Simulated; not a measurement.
# NaCl: stress in a strained cell

Aim: deform NaCl (equal xx and yy strain of -1 %) and compute stress, forces and field gradients with LAPW, PAW and all-electron datasets made for the crystal.

Program: an electronic-structure code. Level of theory: DFT PBE, scalar-relativistic. These are calculated values, not measurements.

**1. The system as given**

It takes space group Pm-3m (No. 221, cubic). The conventional cell has a = 2.860 Å, b = 2.860 Å, c = 2.860 Å, α = 90.00°, β = 90.00°, γ = 90.00°. Na (site symmetry m-3m) is surrounded by 8 Cl at 2.48 Å. Cl (site symmetry m-3m) is surrounded by 8 Na at 2.48 Å.

Coordinates:

```
Na Cl
1.0
     2.86000    0.00000    0.00000
     0.00000    2.86000    0.00000
     0.00000    0.00000    2.86000
Na Cl
1 1
Cartesian
  0.0000 0.0000 0.0000
  1.4300 1.4300 1.4300
```

Atoms are numbered in the order of the input: Na1, Cl2.

**2. After the deformation**

Space group Pm-3m before, P4/mmm after.

**3. LAPW, all electrons**

File input.yaml:

```yaml
crystal:
  lattice:
    - [2.8314, 0.0, 0.0]
    - [0.0, 2.8314, 0.0]
    - [0.0, 0.0, 2.86]
  atoms:
    - { symbol: Na, position: [0.0, 0.0, 0.0] }
    - { symbol: Cl, position: [0.5, 0.5, 0.5] }
kpoints:
  mp_grid: { grid: [8, 8, 8] }
  band_path:
    path:
      - [0.0, 0.0, 0.0]
      - [0.0, 0.5, 0.0]
      - [0.5, 0.5, 0.0]
      - [0.0, 0.0, 0.0]
      - [0.0, 0.0, 0.5]
      - [0.0, 0.5, 0.5]
      - [0.5, 0.5, 0.5]
      - [0.0, 0.0, 0.5]
      - [0.0, 0.5, 0.0]
    npoints: 5
scf:
  occupations: { method: fermi_dirac, width: 0.02 }
hamiltonian:
  xc: pbe
  pseudopotentials: { kind: all_electron, lapw: { basis_error: 0.00025 } }
output:
  forces: true
  stress: true
  eigenvalues: true
```

The run is started by

```bash
$ dft run input.yaml --threads 1 --pin off --max-ram 3072MiB --backend cpu --events-out ev --progress --plain --runs-dir out
```

What it wrote, shortened:

```text
LAPW: plane waves up to 8.240 Å⁻¹, error target 2.5e-4 eV per atom; small_component_spin mean_spin; Na in spheres of 1.254 Å, 9 of its electrons in bands, Dirac shells []; Cl in spheres of 1.207 Å, 15 of its electrons in bands, Dirac shells []
[...]
Pseudopotentials: kind: all_electron
Pseudopotential: Na, LAPW, valence charge 9, Koelling and Harmon's equation, gaussian nucleus
Pseudopotential: Cl, LAPW, valence charge 15, Koelling and Harmon's equation, gaussian nucleus
Functional definition: PBE
[...]
Crystal: 2 atoms, lattice volume = 22.928 Å³
Basis set: ecut = 258.65890732839983 eV, 203 PW (Γ), exchange–correlation at level 2
Bands: 16, of which v1, the nominal top of the filled ones, is band 12 counted from 1 (11 counted from 0)
Symmetry: 16 space group operations
Space group: P4/mmm (ITA 123), of the structure as read, at distance tolerance 2.8e-5 Å
k-points: 75 of 512
[...]
SCF iter   1: F=—  HF=-16979.289388 eV  |F-HF|=—  |Δ(HF+E_count)|=         —  Δρ=3.84e-2  dr2=4.89e-1  ethr=2.04e-3  ⟨swp⟩=2.0  Hψ=8201  notcnv=0
[...]
the basis was enlarged: its passes take 2.3 MiB over the memory plan, 1 of 1 planned eigensolver slots
[...]
SCF iter   6: F=-16978.978734 eV  HF=-16978.978734 eV  |F-HF|=1.19e-7  |Δ(HF+E_count)|=   7.85e-8  Δρ=1.77e-5  dr2=3.58e-8  ethr=5.95e-9  ⟨swp⟩=3.0  Hψ=3776  notcnv=0
[...]
NSCF: frozen V_eff on 41 k-points
SCF converged after 6 iterations
Free energy (F): -16978.978734 eV
[...]
E sigma→0 (E₀):  -16978.978734 eV
Fermi energy:    13.231385 eV
[...]
--- Forces (eV/Å), atoms counted from 1 ---
  atom   1  Na    -0.00000000    -0.00000000     0.00000000
  atom   2  Cl     0.00000000    -0.00000000     0.00000000
[...]
--- Stress (GPa, compression-positive) ---
       71.113721       0.000000       0.000000
        0.000000      71.113721       0.000000
        0.000000       0.000000      68.410969
  P = ⅓ Tr σ = 70.2128 GPa (702.128 kbar)
--- Band table (eV; the first three rows and the last of 75) ---
  k-point 0: bands = ["-233.9630", "-172.8447", "-172.8412", "-172.8412", "-39.9154", "-11.7642", "-11.7559", "-11.7559", "-6.0643", "9.6524", "9.8357", "9.8357", "17.4672", "17.5975", "18.6947", "28.1016"]
[...]
```

Run time: 5.2 s. Hardware: 1 thread of Intel Xeon 6975P-C (Granite Rapids), shared host; peak memory 0.35 GiB.

This run gives: pressure 70.21 GPa; gap 4.24 eV, direct at R.

**4. PAW on the default files**

File input.yaml:

```yaml
crystal:
  lattice:
    - [2.8314, 0.0, 0.0]
    - [0.0, 2.8314, 0.0]
    - [0.0, 0.0, 2.86]
  atoms:
    - { symbol: Na, position: [0.0, 0.0, 0.0] }
    - { symbol: Cl, position: [0.5, 0.5, 0.5] }
kpoints:
  mp_grid: { grid: [8, 8, 8] }
scf:
  occupations: { method: fermi_dirac, width: 0.02 }
hamiltonian:
  xc: pbe
  pseudopotentials: { kind: paw }
output:
  forces: true
  stress: true
  eigenvalues: true
  efg: { contact_densities: true }
```

The run is started by

```bash
$ dft run input.yaml --threads 1 --pin off --max-ram 3072MiB --backend cpu --events-out ev --progress --plain --runs-dir out
```

What it wrote, shortened:

```text
[...]
Pseudopotentials: kind: paw
Pseudopotential: Na, paw, valence charge 9, recommended cutoff 420 eV (normal)
Pseudopotential: Cl, paw, valence charge 7, recommended cutoff 420 eV (normal)
Functional definition: PBE
[...]
Crystal: 2 atoms, lattice volume = 22.928 Å³
Basis set: ecut = 420 eV, 461 PW (Γ), exchange–correlation on 40×40×40 points (8 copies of the dense FFT grid, shifted against one another)
Bands: 12, of which v1, the nominal top of the filled ones, is band 8 counted from 1 (7 counted from 0)
Symmetry: 16 space group operations
Space group: P4/mmm (ITA 123), of the structure as read, at distance tolerance 2.8e-5 Å
k-points: 75 of 512
[...]
SCF iter   1: F=—  HF=-2566.788363 eV  |F-HF|=—  |Δ(HF+E_count)|=         —  Δρ=8.94e-4  dr2=1.10e-4  ethr=1.77e-3  ⟨swp⟩=6.8  Hψ=5726  notcnv=0
[...]
Fermi energy:    12.854520 eV
[...]
--- Forces (eV/Å), atoms counted from 1 ---
  atom   1  Na     0.00000000     0.00000000     0.00000000
  atom   2  Cl     0.00000000     0.00000000     0.00000000
[...]
--- Stress (GPa, compression-positive) ---
       71.090430       0.000000       0.000000
        0.000000      71.090430       0.000000
        0.000000       0.000000      68.387839
  P = ⅓ Tr σ = 70.1896 GPa (701.896 kbar)
--- PAW observables at the nuclei: V_zz in 10²¹ V/m², potentials from the cell's mean, atoms counted from 1 ---
  atom   1  Na V_zz =    -0.073761   η = 0.0000   by run symmetry: allowed
            electrostatic potential = -983.522386 V   contact ρ = 5905.735870 e/Å³
  atom   2  Cl V_zz =    +0.581617   η = 0.0000   by run symmetry: allowed
            electrostatic potential = -1781.313917 V   contact ρ = 24092.544954 e/Å³
--- Band table (eV; the first three rows and the last of 75) ---
  k-point 0: bands = ["-40.2717", "-12.1176", "-12.1094", "-12.1094", "-6.4386", "9.2752", "9.4585", "9.4585", "17.0885", "17.2186", "18.3229", "27.7182"]
[...]
```

Run time: 1.2 s. Hardware: 1 thread of Intel Xeon 6975P-C (Granite Rapids), shared host; peak memory 0.33 GiB.

This run gives: pressure 70.19 GPa; gap on the k mesh 4.24 eV; Vzz Na1 -0.07 (η = 0.00), Cl2 0.58 (η = 0.00) (10²¹ V/m²).

**5. Datasets made for this crystal**

input.yaml: that of step 4 with these lines changed.

```diff
@@ -14,3 +14,3 @@
   xc: pbe
-  pseudopotentials: { kind: paw }
+  pseudopotentials: { kind: all_electron, datasets: crystal }
 output:
```

The run is started by

```bash
$ dft run input.yaml --threads 1 --pin off --max-ram 3072MiB --backend cpu --events-out ev --progress --plain --runs-dir out
```

What it wrote, shortened:

```text
[...]
Pseudopotentials: kind: all_electron
Pseudopotential: Na, paw, valence charge 9, recommended cutoff 300 eV (normal), Koelling and Harmon's equation, gaussian nucleus
Pseudopotential: Cl, paw, valence charge 7, recommended cutoff 300 eV (normal), Koelling and Harmon's equation, gaussian nucleus
Functional definition: PBE
[...]
Crystal: 2 atoms, lattice volume = 22.928 Å³
Basis set: ecut = 300 eV, 253 PW (Γ), exchange–correlation on 32×32×36 points (8 copies of the dense FFT grid, shifted against one another)
Bands: 12, of which v1, the nominal top of the filled ones, is band 8 counted from 1 (7 counted from 0)
Symmetry: 16 space group operations
Space group: P4/mmm (ITA 123), of the structure as read, at distance tolerance 2.8e-5 Å
k-points: 75 of 512
[...]
--- Forces (eV/Å), atoms counted from 1 ---
  atom   1  Na    -0.00000000     0.00000000     0.00000000
  atom   2  Cl     0.00000000     0.00000000     0.00000000
[...]
--- Stress (GPa, compression-positive) ---
       71.115658       0.000000       0.000000
        0.000000      71.115658       0.000000
        0.000000       0.000000      68.412505
  P = ⅓ Tr σ = 70.2146 GPa (702.146 kbar)
--- PAW observables at the nuclei: V_zz in 10²¹ V/m², potentials from the cell's mean, atoms counted from 1 ---
  atom   1  Na V_zz =    -0.065739   η = 0.0000   by run symmetry: allowed
            electrostatic potential = -983.372446 V   contact ρ = 5908.550620 e/Å³
  atom   2  Cl V_zz =    +0.573989   η = 0.0000   by run symmetry: allowed
            electrostatic potential = -1780.963336 V   contact ρ = 24117.409675 e/Å³
--- Band table (eV; the first three rows and the last of 75) ---
  k-point 0: bands = ["-39.9154", "-11.7643", "-11.7559", "-11.7559", "-6.0642", "9.6524", "9.8358", "9.8358", "17.4675", "17.5977"]
[...]
```

Run time: 4.1 s. Hardware: 1 thread of Intel Xeon 6975P-C (Granite Rapids), shared host; peak memory 0.45 GiB.

Result: pressure 70.21 GPa; gap on the k mesh 4.24 eV; Vzz Na1 -0.07 (η = 0.00), Cl2 0.57 (η = 0.00) (10²¹ V/m²).

**6. Stress and forces compared**

Stress (GPa, compression positive):

| method | xx | yy | zz | yz | xz | xy |
| --- | --- | --- | --- | --- | --- | --- |
| LAPW | 71.11 | 71.11 | 68.41 | 0.00 | 0.00 | 0.00 |
| PAW | 71.09 | 71.09 | 68.39 | 0.00 | 0.00 | 0.00 |
| crystal datasets | 71.12 | 71.12 | 68.41 | 0.00 | 0.00 | 0.00 |

```
          method  pressure (GPa)  gap on the k mesh (eV)  Vzz Na1 (10²¹ V/m²)  Vzz Cl2 (10²¹ V/m²)  SCF cycles, all passes
            LAPW           70.21                    4.24                    –                    –                       6
             PAW           70.19                    4.24                -0.07                 0.58                       6
crystal datasets           70.21                    4.24                -0.07                 0.57                       8
```

**7. Results**

| quantity | value |
| --- | --- |
| pressure | LAPW 70.21, PAW 70.19, crystal datasets 70.21 GPa |
| largest shear or deviatoric stress (LAPW) | 1.80 GPa |

In words: The largest part of the stress beyond the pressure is 1.80 GPa in size, in the zz component; the atoms are carried along and not relaxed. No run of the undeformed cell stands beside it, so the pressure holds what the given cell had before the change. PAW: stress within 0.02 GPa of LAPW. Crystal datasets: stress within 0.01 GPa of LAPW.
